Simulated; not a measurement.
# YFe2 (Fd-3m): cell relaxations under several functionals in Python

A script is to give cell relaxations under several functionals; the system is YFe2 (Fd-3m).

All numbers are computed with an electronic-structure code through its Python package. The levels of theory stand in the script.

### Step 1. The structure

Symmetry: Fd-3m, No. 227, cubic system. The conventional cell has a = 7.349 Å, b = 7.349 Å, c = 7.349 Å, α = 90.00°, β = 90.00°, γ = 90.00°. Y (site symmetry -43m) is surrounded by 12 Fe at 3.05 Å and 4 Y at 3.18 Å. Fe (site symmetry -3m) is surrounded by 6 Fe at 2.60 Å and 6 Y at 3.05 Å.

No structure file is read: the coordinates are typed or built in the script.

### Step 2. Script

Contents of lattice_yfe2.py:

```python
"""Relaxed cell of YFe2 under several functionals."""

import dft as az
import numpy as np

def edges_and_angles(cell):
    cell = np.asarray(cell)
    a, b, c = np.linalg.norm(cell, axis=1)
    cosines = cell[1] @ cell[2] / (b * c), cell[0] @ cell[2] / (a * c), cell[0] @ cell[1] / (a * b)
    return (a, b, c, *np.degrees(np.arccos(cosines)))


def main() -> None:
    structure = (
        az.Lattice.of((0.0, 3.674589, 3.674589), (3.674589, 0.0, 3.674589), (3.674589, 3.674589, 0.0))
        .atom("Y", (0.25, 0.25, 0.25))
        .atom("Y", (0.0, 0.0, 0.0))
        .atom("Fe", (0.625, 0.625, 0.625))
        .atom("Fe", (0.125, 0.625, 0.625))
        .atom("Fe", (0.625, 0.125, 0.625))
        .atom("Fe", (0.625, 0.625, 0.125))
        .moments(Fe=3.5)
    )

    calculation = (
        structure.calculation()
        .basis(550)
        .occupations("gaussian", width=0.1)
        .spin(az.SpinTreatment.COLLINEAR)
        .kpoints(7, 7, 7)
        .scf(tolerance=1e-09)
        .relax(cell=True, force_tolerance=0.02)
    )

    levels = [("lda", "none"), ("blyp", "d3bj"), ("pbesol", "d3bj")]
    print("level            a       b       c    alpha   beta  gamma  V/atom  steps")
    for name, dispersion in levels:
        seen = []
        run = calculation.functional(name, dispersion=dispersion).session().plan()
        res = run.execute(on_event=lambda e: seen.append(e) if e["event"] == "relax_step" else None)
        cell = res.lattice.cell_ang
        label = name if dispersion == "none" else f"{name}+{dispersion}"
        print("{:13s} {:7.4f} {:7.4f} {:7.4f} {:6.2f} {:6.2f} {:6.2f}".format(label, *edges_and_angles(cell)), f"{abs(np.linalg.det(cell)) / len(res.lattice.sites):7.3f} {len(seen):5d}")


if __name__ == "__main__":
    main()
```

### Step 3. The input behind the calls

The engine receives this input (first run):

```yaml
crystal:
  lattice:
    - [0.0, 3.674589, 3.674589]
    - [3.674589, 0.0, 3.674589]
    - [3.674589, 3.674589, 0.0]
  atoms:
    - { symbol: "Y", position: [0.25, 0.25, 0.25] }
    - { symbol: "Y", position: [0.0, 0.0, 0.0] }
    - { symbol: Fe, position: [0.625, 0.625, 0.625] }
    - { symbol: Fe, position: [0.125, 0.625, 0.625] }
    - { symbol: Fe, position: [0.625, 0.125, 0.625] }
    - { symbol: Fe, position: [0.625, 0.625, 0.125] }
basis:
  ecutwfc: 550.0
kpoints:
  mp_grid:
    grid: [7, 7, 7]
hamiltonian:
  xc: lda
  dispersion: none
magnetization:
  spin_polarized: true
  per_species:
    Fe: 3.5
scf:
  convergence:
    dr2_threshold: 1.0e-09
  occupations:
    method: gaussian
    width: 0.1
relax:
  f_tol: 0.02
  cell: {}
```

### Step 4. Launch

The run is started by

```
$ python lattice_yfe2.py
```

Output:

```text
level            a       b       c    alpha   beta  gamma  V/atom  steps
DeckWarning: relax.cell: scf.convergence.dr2_threshold = 1e-9 eV is looser than the 6e-10 eV advised for a relaxation that steers and ends on the stress (1e-10 eV for each atom of the cell: 6). What an SCF threshold leaves in a stress goes as its square root, [...]
lda            4.9603  4.9603  4.9603  60.00  60.00  60.00  14.384     5
blyp+d3bj      5.0491  5.0491  5.0491  60.00  60.00  60.00  15.169     5
pbesol+d3bj    4.9799  4.9799  4.9799  60.00  60.00  60.00  14.555     5
```

(Warnings from the package without file and line, shortened.)

Wall time 7.6 min (1 thread of Arm Neoverse V1, shared host); peak memory 0.65 GiB.

### Step 5. What changed from run to run

The engine's inputs for the other runs:

Run 2, against run 1:

```diff
@@ -19,2 +19,2 @@
-  xc: lda
-  dispersion: none
+  xc: blyp
+  dispersion: d3bj
```

Run 3, against run 1:

```diff
@@ -19,2 +19,2 @@
-  xc: lda
-  dispersion: none
+  xc: pbesol
+  dispersion: d3bj
```

### Step 6. What each run gave

From the records of these 3 runs:

| run | functional | dispersion | energy (eV/atom) | final volume (Å³/atom) | pressure (GPa) | moment (μB/cell) | SCF cycles in all | CPU time (s) |
| --- | --- | --- | --- | --- | --- | --- | --- | --- |
| 1 | lda | none | -4195.2717 | 14.38 | 0.00 | 5.09 | 57 | 150 |
| 2 | blyp | d3bj | -4280.2012 | 15.17 | 0.00 | 5.66 | 54 | 150 |
| 3 | pbesol | d3bj | -4231.4182 | 14.55 | -0.01 | 5.52 | 58 | 160 |

Energies are free energies F = E - TS of the smeared occupations. Totals hang on method, basis and potentials, so only like runs compare.

### Step 7. How the relaxation of run 1 went

Relaxation path:

| step | E - E(step 1) (eV/cell) | largest force component (eV/Å) | pressure (GPa) | volume (Å³) |
| --- | --- | --- | --- | --- |
| 1 | 0.0000 | 0.0000 | -14.36 | 99.23 |
| 2 | -0.6594 | 0.0000 | 1.48 | 85.42 |
| 3 | -0.6630 | 0.0000 | -0.39 | 86.54 |
| 4 | -0.6633 | 0.0000 | -0.01 | 86.30 |
| 5 | -0.6624 | 0.0000 | 0.00 | 86.30 |

Step 1 is the start. Step 5 repeats the geometry before it on a plane-wave basis chosen anew for that cell, so its energy need not be comparable with the rows above.

Lengths and angles in the start's conventional setting:

|  | before | after | change |
| --- | --- | --- | --- |
| a (Å) | 7.349 | 7.015 | -4.5 % |
| b (Å) | 7.349 | 7.015 | -4.5 % |
| c (Å) | 7.349 | 7.015 | -4.5 % |
| volume (Å³/atom) | 16.54 | 14.38 | -13.0 % |
| shortest distance (Å) | 2.598 | 2.480 | -4.5 % |
| space group (0.01 Å) | Fd-3m | Fd-3m | same |

The run keeps the 48 symmetry operations of the start, so it could not have lowered the symmetry.

### Step 8. How the relaxation of run 3 went

Step by step:

```
step  energy from step 1 (eV/cell)  largest force component (eV/Å)  pressure (GPa)  volume (Å³)
   1                        0.0000                          0.0000          -12.08        99.23
   2                       -0.5239                          0.0000            1.70        86.24
   3                       -0.5289                          0.0000           -0.51        87.66
   4                       -0.5295                          0.0000           -0.01        87.33
   5                       -0.5287                          0.0000           -0.01        87.33
```

Step 1 is the start. Step 5 repeats the geometry before it on a plane-wave basis chosen anew for that cell, so its energy need not be comparable with the rows above.

Lengths and angles in the start's conventional setting:

|  | before | after | change |
| --- | --- | --- | --- |
| a (Å) | 7.349 | 7.043 | -4.2 % |
| b (Å) | 7.349 | 7.043 | -4.2 % |
| c (Å) | 7.349 | 7.043 | -4.2 % |
| volume (Å³/atom) | 16.54 | 14.55 | -12.0 % |
| shortest distance (Å) | 2.598 | 2.490 | -4.2 % |
| space group (0.01 Å) | Fd-3m | Fd-3m | same |

The run keeps the 48 symmetry operations of the start, so it could not have lowered the symmetry.

### Step 9. Outcome

| quantity | value |
| --- | --- |
| runs compared | 3 |
| relaxed volume | 14.38 (lda) to 15.17 Å³/atom (blyp d3bj) |

What this shows: From smallest to largest: LDA (14.38 Å³ an atom, -13.0 % against the start), PBEsol+D3BJ (14.55 Å³ an atom, -12.0 % against the start) and BLYP+D3BJ (15.17 Å³ an atom, -8.3 % against the start). The spread is 5.5 % in volume. In run 1, the volume shrank by 13.0 % over 3 moves, and the space group stayed Fd-3m. In run 3, the volume shrank by 12.0 % over 3 moves, and the space group stayed Fd-3m. Forces vanish by symmetry, so the ions can't move, and the end may be a saddle. BLYP and dispersion corrections can be off by several per cent in the lattices of metals, and by several GPa in the pressure at a fixed cell. The mesh is modest for a metal, so energies can be off by several to tens of meV an atom and pressures by half a GPa or more; differences at equal mesh fare better. Edges and angles that the script prints are those of the cell as typed, here a primitive one. The structure comes from a database of computed cells and needn't be a stable or known phase.
